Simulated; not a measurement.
Here is a calculation.

input.yaml

```yaml
crystal:
  lattice:
    - [2.6949279053, 0.0, 0.0]
    - [-1.3474639526, 2.3338760273, 0.0]
    - [0.0, 0.0, 4.183618]
  atoms:
    - { symbol: Mo, position: [0.3333333333, 0.6666666667, 0.0], spin: 1.0 }
    - { symbol: Co, position: [0.6666666667, 0.3333333333, 0.5], spin: 2.0 }
hamiltonian:
  xc: r2scan0
  pseudopotentials: { kind: paw }
magnetization:
  spin_polarized: true
kpoints:
  mp_grid: { grid: [6, 6, 4] }
scf:
  occupations: { method: fermi_dirac, width: 0.05 }
  n_extra_bands: 6
output:
  forces: true
  stress: true
  eigenvalues: true
  dos: { projected: true, de: 0.05 }
```

Potentials or basis: built-in PAW.

Command:

```console
$ dft run input.yaml --threads 2 --pin off --max-ram 5632MiB --backend cpu --events-out ev --progress --plain --runs-dir out
```

Q: What does it give for the site moments?

A: Mo -0.25; Co +2.02 μB.

Q: Predict the net moment.

A: 1.47 μB per cell.

Stress tensor (GPa, compression positive):
```
 2.00  0.00  0.00
 0.00  2.00  0.00
 0.00  0.00 16.67
```

Caveat: the k mesh is coarse (spacing up to 0.45 Å⁻¹), so the values aren't converged, least of all with exact exchange; the magnetic or orbital state may not be the lowest; the pressure holds a Pulay correction of +0.3 GPa for the finite cutoff; the PAW data sets come from PBE, with cores solved anew for the run's functional, which leaves a small shift of forces and pressure; the density of states is complete only up to the lowest level of the last band computed; the starting moments weren't kept; the thresholds are loose for stress.

Time and hardware: the run behind this (2 atoms in its input) needed 3.1 min (wall time) on 2 threads of Arm Neoverse V1, with a peak memory of 1.1 GiB. The host was shared, and the program was a development build.
